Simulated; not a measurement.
# SrGaSnH: energy and stress against strain

The task, for SrGaSnH: see how energy and stress answer to the strain pattern (1, 0, 0, 0, 0, 0).

Method: DFT LDA, scalar-relativistic, plane waves, PAW.

## 1. The starting structure

The structure is trigonal, space group P3m1 (No. 156). The conventional cell has a = 4.483 Å, b = 4.483 Å, c = 5.191 Å, α = 90.00°, β = 90.00°, γ = 120.00°. Sr (site symmetry 3m) has 3 H at 2.61 Å in its first shell of neighbours. Ga (site symmetry 3m) has 1 H at 1.74 Å in its first shell of neighbours. Sn (site symmetry 3m) has 3 Ga at 2.70 Å in its first shell of neighbours. H (site symmetry 3m) is surrounded by 1 Ga at 1.74 Å and 3 Sr at 2.61 Å.

Structure file:

```xyz
4
Lattice="4.4829 0.0000 0.0000 -2.2415 3.8823 0.0000 0.0000 0.0000 5.1912" Properties=species:S:1:pos:R:3 pbc="T T T"
Sr    0.0000    0.0000    0.0000
Ga    2.2415    1.2941    3.1178
Sn    0.0000    2.5882    2.3469
H     2.2415    1.2941    4.8621
```

No relaxation comes first: the listed cell is the starting point.

## 2. Zero of energy

The reference gives a free energy of -13048.4789 eV, pressure -3.94 GPa, largest force 0.094 eV/Å and gap on the mesh 0.25 eV. It was computed beforehand with the settings of the runs below.

## 3. The scan: energy and stress against strain

The cell is strained by ε times the Voigt pattern (1, 0, 0, 0, 0, 0) (xx, yy, zz, yz, xz, xy; engineering shear), with fractional coordinates fixed (clamped ions). The stress on the pattern is the sum of the stress components weighted by it, tension positive.

## 4. ε = -0.1000

Contents of input.yaml:

```yaml
crystal:
  lattice:
    - [4.0346118384, 0.0, 0.0]
    - [-2.0173059192, 3.8823070516, 0.0]
    - [0.0, 0.0, 5.1912]
  atoms:
    - { symbol: Sr, position: [0.0, 0.0, 0.0] }
    - { symbol: Ga, position: [0.6666666667, 0.3333333333, 0.6006] }
    - { symbol: Sn, position: [0.3333333333, 0.6666666667, 0.4521] }
    - { symbol: H, position: [0.6666666667, 0.3333333333, 0.9366] }
basis:
  ecutwfc: 420
kpoints:
  mp_grid: { grid: [12, 12, 8] }
hamiltonian:
  xc: lda
scf:
  occupations: { method: gaussian, width: 0.03 }
output:
  forces: true
  stress: true
  eigenvalues: true
```

Run with:

```console
dft run input.yaml --threads 1 --pin off --max-ram 2560MiB --backend cpu --events-out ev --progress --plain --runs-dir out
```

Standard output (excerpt; [...] marks lines left out):

```text
Warning: RAYON_NUM_THREADS=1 ignored (pool sized by the plan → 1); use --threads N
[...]
Pseudopotentials: kind: paw
Pseudopotential: Sr, paw, valence charge 10, recommended cutoff 420 eV (normal), Sr.paw
Pseudopotential: Ga, paw, valence charge 13, recommended cutoff 420 eV (normal), Ga.paw
Pseudopotential: Sn, paw, valence charge 14, recommended cutoff 420 eV (normal), Sn.paw
Pseudopotential: H, paw, valence charge 1, recommended cutoff 420 eV (normal), H.paw
Functional definition: SPW92
[...]
Crystal: 4 atoms, lattice volume = 81.313 Å³
Basis set: ecut = 420 eV, 1583 PW (Γ)
Bands: 23, of which v1, the nominal top of the filled ones, is band 19 counted from 1 (18 counted from 0)
Symmetry: 2 space group operations
Space group: Cm (ITA 8), of the structure as read, at distance tolerance 4.3e-5 Å
k-points: 320 of 1152 (time reversal used)
[...]
SCF iter   1: F=—  HF=-13048.373755 eV  |F-HF|=—  |Δ(HF+E_count)|=         —  Δρ=7.97e-3  dr2=4.64e-2  ethr=1.77e-3  ⟨swp⟩=7.7  Hψ=44877  notcnv=0
[...]
SCF iter   7: F=-13048.359012 eV  HF=-13048.359012 eV  |F-HF|=5.70e-9  |Δ(HF+E_count)|=   1.77e-9  Δρ=4.25e-6  dr2=1.65e-8  ethr=2.63e-10  ⟨swp⟩=5.9  Hψ=34461  notcnv=0
[...]
SCF converged after 7 iterations
Free energy (F): -13048.359012 eV
[...]
E sigma→0 (E₀):  -13048.358967 eV
Entropy (-TS):   -0.000090 eV (-0.023 meV/atom)
Fermi energy:    9.703991 eV
[...]
--- Forces (eV/Å), atoms counted from 1 ---
  atom   1  Sr     0.00000000    -0.13919440    -0.03781703
  atom   2  Ga     0.00000000    -0.50242328     0.20475000
  atom   3  Sn    -0.00000000     0.58776491    -0.10100435
  atom   4  H     -0.00000000     0.05384568    -0.06589030
[...]
--- Stress (GPa, compression-positive) ---
       10.134549      -0.000000       0.000000
       -0.000000      -1.435217      -2.000559
        0.000000      -2.000558      -1.632079
  P = ⅓ Tr σ = 2.3558 GPa (23.558 kbar)
--- Band table (eV; the first three rows and the last of 320) ---
  k-point 0: bands = ["-26.1879", "-11.6978", "-11.6795", "-11.5972", "-11.5896", "-11.5848", "-8.3434", "-8.1993", "-8.1518", "-5.8771", "-5.8114", "-5.8090", "-5.7750", "-5.7680", "-1.0772", "4.2473", "7.0434", "8.5309", "9.3078", "10.3049", "12.3975", "12.6190", "13.1150"]
[...]
```

It took 61 s on 1 thread of Arm Neoverse V1, shared host; peak memory 0.7 GiB.

## 5. ε = 0.0750

Edit input.yaml of step 4 so:

```diff
@@ -2,4 +2,4 @@
   lattice:
-    - [4.0346118384, 0.0, 0.0]
-    - [-2.0173059192, 3.8823070516, 0.0]
+    - [4.8191196959, 0.0, 0.0]
+    - [-2.4095598479, 3.8823070516, 0.0]
     - [0.0, 0.0, 5.1912]
@@ -22 +22,5 @@
   eigenvalues: true
+  write_density: true
+  write_potential: true
+  elf: true
+  volumetric_format: npy
```

Run with:

```console
dft run input.yaml --threads 1 --pin off --max-ram 2560MiB --backend cpu --events-out ev --progress --plain --runs-dir out
```

Standard output (excerpt; [...] marks lines left out):

```text
Warning: RAYON_NUM_THREADS=1 ignored (pool sized by the plan → 1); use --threads N
[...]
[... 6 set-up lines as earlier in the session ...]
[...]
Crystal: 4 atoms, lattice volume = 97.124 Å³
Basis set: ecut = 420 eV, 1909 PW (Γ)
Bands: 23, of which v1, the nominal top of the filled ones, is band 19 counted from 1 (18 counted from 0)
[... 1 set-up line as earlier in the session ...]
Space group: Cm (ITA 8), of the structure as read, at distance tolerance 4.6e-5 Å
k-points: 320 of 1152 (time reversal used)
[...]
SCF iter   1: F=—  HF=-13048.194873 eV  |F-HF|=—  |Δ(HF+E_count)|=         —  Δρ=6.88e-3  dr2=2.85e-2  ethr=1.77e-3  ⟨swp⟩=7.9  Hψ=42139  notcnv=0
[...]
SCF iter   7: F=-13048.185112 eV  HF=-13048.185112 eV  |F-HF|=1.56e-8  |Δ(HF+E_count)|=   1.19e-7  Δρ=6.24e-6  dr2=5.24e-8  ethr=2.63e-10  ⟨swp⟩=12.0  Hψ=61578  notcnv=0
[...]
SCF converged after 7 iterations
Free energy (F): -13048.185112 eV
[...]
E sigma→0 (E₀):  -13048.185092 eV
Entropy (-TS):   -0.000039 eV (-0.010 meV/atom)
Fermi energy:    7.202894 eV
[...]
--- Forces (eV/Å), atoms counted from 1 ---
  atom   1  Sr     0.00000000     0.01969869    -0.03377739
  atom   2  Ga     0.00000000     0.08034370     0.03051400
  atom   3  Sn    -0.00000000    -0.13708192     0.07386130
  atom   4  H      0.00000000     0.03704485    -0.07057853
[...]
--- Stress (GPa, compression-positive) ---
       -9.108640       0.000000       0.000000
        0.000000      -5.050169       0.487321
        0.000000       0.487321      -4.012187
  P = ⅓ Tr σ = -6.0570 GPa (-60.570 kbar)
--- Band table (eV; the first three rows and the last of 320) ---
[... band rows left out ...]
[...]
```

It took 1.8 min on 1 thread of Arm Neoverse V1, shared host; peak memory 0.77 GiB.

Axes a, b and c in the maps are those of this run's conventional cell (a, b, c = 7.765, 4.819, 5.191 Å).

Density in a lattice plane of the grid's cell (edges 7.76 and 5.19 Å, at 0.000 of the third edge), which holds Sr and Ga and Sn and H.

Ten even steps from '0' (0.03 e/Å³) to '9' (36.58 e/Å³):
```
000000000000000000000000
000000000000000000000000
000000000000000000000000
000000000000000000000000
000000000000000010000000
000000000000000232000000
000000000000000232000000
000000039300000000000000
000000037200000000000000
000000000000000000000000
000000000000000000000000
000000000000000000000000
000000000000000000000000
000000000000000000000000
```
Columns run along the first of these edges and rows up along the second, over one cell in 24 and 14 even steps from the bottom left corner. Atoms in the plane (fractional): Sr at (0.00, 0.00), Ga at (0.33, 0.40), Sn at (0.67, 0.55), H at (0.33, 0.06).

ELF in the same plane.

Ten even steps from ' ' (0.00) to '@' (1.00):
```
==##%%**....++%%@@%%++::..::==++**++--....**%%##
%%%%##--    ..::--::....::==**######**--..::##%%
++==::                ..==++**++++++****::  ::==
          ..........::--======------==++++::    
      ..::::----------====----..  ..--====--..  
    ..::------::------++==--..      ..------..  
    ..--==--::......--==++--..      ::------..  
    ..--==--::  ..  ::--**==::::..::----==--..  
    ..::----::      ::--++++----------====::..  
      ..::--::......::--==++============--..    
++==::  ..--========----::----========::..  ::==
%%%%##::  --##@@@@@@##==......::::::..    ::##%%
==##%%**..--@@@@@@@@@@++..    ......    ..**%%##
  --%%##..::@@@@@@@@@@==..  ..::::::..  ::##%%--
```
Columns run along the first of these edges and rows up along the second, over one cell in 24 and 14 even steps from the bottom left corner. Atoms in the plane (fractional): Sr at (0.00, 0.00), Ga at (0.33, 0.40), Sn at (0.67, 0.55), H at (0.33, 0.06).

Both are smooth fields of the valence electrons: close to the nuclei they are not physical.

Outside the cores ELF peaks at 1.00 at H; 0.78 beside Sn, off the lines to its neighbours, 1.6 Å from Sn; 0.61 on the Ga–Sn line, 1.3 Å from Ga.

## 6. Point ε = -0.0500

Edit input.yaml of step 5 so:

```diff
@@ -2,4 +2,4 @@
   lattice:
-    - [4.8191196959, 0.0, 0.0]
-    - [-2.4095598479, 3.8823070516, 0.0]
+    - [4.2587569405, 0.0, 0.0]
+    - [-2.1293784702, 3.8823070516, 0.0]
     - [0.0, 0.0, 5.1912]
```

Run with:

```console
dft run input.yaml --threads 1 --pin off --max-ram 2560MiB --backend cpu --events-out ev --progress --plain --runs-dir out
```

Standard output (excerpt; [...] marks lines left out):

```text
[...]
SCF converged after 7 iterations
Free energy (F): -13048.518931 eV
[...]
E sigma→0 (E₀):  -13048.518931 eV
Entropy (-TS):   -0.000000 eV (-0.000 meV/atom)
Fermi energy:    9.001474 eV
[...]
--- Forces (eV/Å), atoms counted from 1 ---
  atom   1  Sr    -0.00000000    -0.04783211    -0.04634874
  atom   2  Ga    -0.00000000    -0.16110919     0.06193829
  atom   3  Sn     0.00000000     0.20297144     0.04791619
  atom   4  H      0.00000000     0.00597109    -0.06349326
[...]
--- Stress (GPa, compression-positive) ---
        1.695006      -0.000000      -0.000000
       -0.000000      -3.102443      -0.716514
       -0.000000      -0.716514      -2.852386
  P = ⅓ Tr σ = -1.4199 GPa (-14.199 kbar)
--- Band table (eV; the first three rows and the last of 320) ---
  k-point 0: bands = ["-26.9600", "-12.2991", "-12.2923", "-12.2138", "-12.2118", "-12.2023", "-9.0826", "-8.9538", "-8.9357", "-6.4682", "-6.4055", "-6.4043", "-6.3722", "-6.3702", "-1.3998", "3.7335", "6.5706", "8.0199", "8.3317", "9.5521", "11.6841", "12.0098", "12.0195"]
[...]
```

It took 98 s on 1 thread of Arm Neoverse V1, shared host; peak memory 0.71 GiB.

Axes a, b and c in the maps are those of this run's conventional cell (a, b, c = 7.765, 4.259, 5.191 Å).

Density in a lattice plane of the grid's cell (edges 7.76 and 5.19 Å, at 0.000 of the third edge), which holds Sr and Ga and Sn and H.

Ten even steps from '0' (0.03 e/Å³) to '9' (36.53 e/Å³):
```
000000000000000000000000
000000000000000000000000
000000000000000000000000
000000000000000000000000
000000000000000273000000
000000000000000393000000
000000023200000000000000
000000023200000000000000
000000001000000000000000
000000000000000000000000
000000000000000000000000
000000000000000000000000
000000000000000000000000
000000000000000000000000
```
Columns run along the first of these edges and rows up along the second, over one cell in 24 and 14 even steps from the bottom left corner. Atoms in the plane (fractional): Sr at (0.00, 0.00), Ga at (0.67, 0.60), Sn at (0.33, 0.45), H at (0.67, 0.94).

ELF in the same plane.

Values, 8 rows by 12 columns:
```
0.84 0.78 0.07 0.12 0.19 0.15 0.20 0.83 0.98 0.83 0.08 0.77
0.20 0.08 0.18 0.43 0.45 0.47 0.42 0.29 0.25 0.28 0.19 0.07
0.04 0.13 0.40 0.32 0.30 0.34 0.60 0.20 0.20 0.21 0.37 0.13
0.05 0.15 0.34 0.21 0.00 0.20 0.55 0.29 0.13 0.29 0.38 0.13
0.03 0.12 0.40 0.28 0.03 0.26 0.48 0.36 0.26 0.31 0.21 0.08
0.21 0.08 0.36 0.52 0.43 0.53 0.50 0.13 0.08 0.09 0.06 0.07
0.85 0.78 0.10 0.59 0.76 0.64 0.18 0.22 0.51 0.19 0.07 0.78
0.00 0.84 0.20 0.09 0.22 0.12 0.12 0.91 1.00 0.89 0.16 0.84
```
Columns run along the first of these edges and rows up along the second, over one cell in 12 and 8 even steps from the bottom left corner. Atoms in the plane (fractional): Sr at (0.00, 0.00), Ga at (0.67, 0.60), Sn at (0.33, 0.45), H at (0.67, 0.94).

Both are smooth fields of the valence electrons: close to the nuclei they are not physical.

Maxima of ELF outside the ion cores: 1.00 at H; 0.78 beside Sn, off the lines to its neighbours, 1.6 Å from Sn; 0.62 between the atoms, 1.3 Å from Ga.

## 7. Point ε = 0.0250

Edit input.yaml of step 6 so:

```diff
@@ -2,4 +2,4 @@
   lattice:
-    - [4.2587569405, 0.0, 0.0]
-    - [-2.1293784702, 3.8823070516, 0.0]
+    - [4.5949745937, 0.0, 0.0]
+    - [-2.2974872968, 3.8823070516, 0.0]
     - [0.0, 0.0, 5.1912]
```

Run with:

```console
dft run input.yaml --threads 1 --pin off --max-ram 2560MiB --backend cpu --events-out ev --progress --plain --runs-dir out
```

Standard output (excerpt; [...] marks lines left out):

```text
Warning: RAYON_NUM_THREADS=1 ignored (pool sized by the plan → 1); use --threads N
[...]
[... 6 set-up lines as earlier in the session ...]
[...]
Crystal: 4 atoms, lattice volume = 92.606 Å³
Basis set: ecut = 420 eV, 1827 PW (Γ)
Bands: 23, of which v1, the nominal top of the filled ones, is band 19 counted from 1 (18 counted from 0)
[... 1 set-up line as earlier in the session ...]
Space group: Cm (ITA 8), of the structure as read, at distance tolerance 4.5e-5 Å
k-points: 320 of 1152 (time reversal used)
[...]
SCF iter   1: F=—  HF=-13048.416295 eV  |F-HF|=—  |Δ(HF+E_count)|=         —  Δρ=7.17e-3  dr2=3.17e-2  ethr=1.77e-3  ⟨swp⟩=8.0  Hψ=42498  notcnv=0
[...]
SCF iter   8: F=-13048.405075 eV  HF=-13048.405075 eV  |F-HF|=4.57e-10  |Δ(HF+E_count)|=   6.31e-8  Δρ=1.41e-6  dr2=2.45e-9  ethr=2.63e-10  ⟨swp⟩=10.5  Hψ=58830  notcnv=0
[...]
SCF converged after 8 iterations
Free energy (F): -13048.405075 eV
[...]
E sigma→0 (E₀):  -13048.405066 eV
Entropy (-TS):   -0.000017 eV (-0.004 meV/atom)
Fermi energy:    7.867854 eV
[...]
--- Forces (eV/Å), atoms counted from 1 ---
  atom   1  Sr     0.00000000     0.01251390    -0.04234946
  atom   2  Ga     0.00000000     0.04054852     0.01038975
  atom   3  Sn    -0.00000000    -0.06093239     0.09577696
  atom   4  H      0.00000000     0.00787216    -0.06379673
[...]
--- Stress (GPa, compression-positive) ---
       -6.233146       0.000000       0.000000
        0.000000      -4.504625       0.219588
        0.000000       0.219588      -3.751604
  P = ⅓ Tr σ = -4.8298 GPa (-48.298 kbar)
--- Band table (eV; the first three rows and the last of 320) ---
[... band rows left out ...]
[...]
```

It took 1.9 min on 1 thread of Arm Neoverse V1, shared host; peak memory 0.74 GiB.

Axes a, b and c in the maps are those of this run's conventional cell (a, b, c = 7.765, 4.595, 5.191 Å).

Density in a lattice plane of the grid's cell (edges 7.76 and 5.19 Å, at 0.000 of the third edge), which holds Sr and Ga and Sn and H.

Values in e/Å³, 8 rows by 12 columns:
```
 2.12  0.86  0.08  0.06  0.09  0.06  0.05  0.08  0.11  0.09  0.11  0.87
 0.14  0.08  0.04  0.04  0.05  0.05  0.10  0.28  0.50  0.29  0.11  0.09
 0.03  0.04  0.07  0.13  0.16  0.15  0.22  1.63  7.64  1.53  0.18  0.05
 0.03  0.05  0.13  0.59  3.42  0.66  0.34  2.28 11.84  2.09  0.20  0.05
 0.03  0.05  0.15  1.29 36.44  1.67  0.27  0.39  0.81  0.36  0.11  0.05
 0.15  0.09  0.11  0.35  0.91  0.36  0.12  0.10  0.12  0.10  0.07  0.09
 2.10  0.87  0.12  0.28  0.93  0.28  0.07  0.04  0.04  0.04  0.08  0.86
 1.07  2.11  0.18  0.20  0.67  0.20  0.05  0.04  0.04  0.04  0.15  2.11
```
Columns run along the first of these edges and rows up along the second, over one cell in 12 and 8 even steps from the bottom left corner. Atoms in the plane (fractional): Sr at (0.00, 0.00), Ga at (0.33, 0.40), Sn at (0.67, 0.55), H at (0.33, 0.06).

ELF in the same plane.

Values, 8 rows by 12 columns:
```
0.85 0.79 0.07 0.21 0.53 0.22 0.18 0.64 0.77 0.62 0.11 0.78
0.23 0.07 0.05 0.09 0.08 0.13 0.48 0.52 0.43 0.54 0.40 0.08
0.03 0.07 0.22 0.33 0.28 0.38 0.48 0.27 0.03 0.28 0.44 0.14
0.05 0.14 0.40 0.29 0.13 0.30 0.56 0.20 0.00 0.21 0.36 0.17
0.04 0.14 0.38 0.21 0.16 0.20 0.60 0.35 0.30 0.33 0.41 0.13
0.21 0.07 0.20 0.29 0.25 0.28 0.40 0.47 0.46 0.46 0.19 0.08
0.84 0.77 0.09 0.85 0.98 0.84 0.20 0.15 0.20 0.13 0.08 0.79
0.00 0.84 0.17 0.90 1.00 0.92 0.13 0.14 0.23 0.10 0.21 0.84
```
Columns run along the first of these edges and rows up along the second, over one cell in 12 and 8 even steps from the bottom left corner. Atoms in the plane (fractional): Sr at (0.00, 0.00), Ga at (0.33, 0.40), Sn at (0.67, 0.55), H at (0.33, 0.06).

Both are smooth fields of the valence electrons: close to the nuclei they are not physical.

Outside the cores ELF peaks at 1.00 at H; 0.77 beside Sn, off the lines to its neighbours, 1.5 Å from Sn; 0.62 between the atoms, 1.4 Å from Ga.

## 8. The scan collected

All points in order; energies are free energies above the reference cell:

| ε | ΔE (meV/atom) | stress on the pattern (GPa) | pressure (GPa) | gap on the mesh (eV) |
| --- | --- | --- | --- | --- |
| -0.1000 | 30.0 | -10.13 | 2.4 | 0.00 |
| -0.0500 | -10.0 | -1.70 | -1.4 | 0.13 |
| 0.0000 | 0.0 | 4.14 | -3.9 | 0.25 |
| 0.0250 | 18.4 | 6.23 | -4.8 | 0.04 |
| 0.0750 | 73.4 | 9.11 | -6.1 | 0.00 |

## 9. Summary of results

| quantity | value |
| --- | --- |
| slope of the stress at ε = 0, from the points at -0.0500, 0 and 0.0250 | 95 GPa |

The slope of the stress at zero strain, 95 GPa, estimates C11 with clamped ions in this Cartesian frame; letting the atoms relax could not make it stiffer. The step is wide, so higher orders mix in. The reference stands under -3.9 GPa, so this is no zero-stress constant. The undisturbed cell is not the lowest point: the energy is 10.0 meV/atom lower at ε = -0.0500; the cell was taken as given and not relaxed at this level. The gap on the mesh, 0.25 eV at the start, reads zero at ε = -0.1000.

Spin-orbit coupling is left out, though the cell holds Sn; it can move the gap.
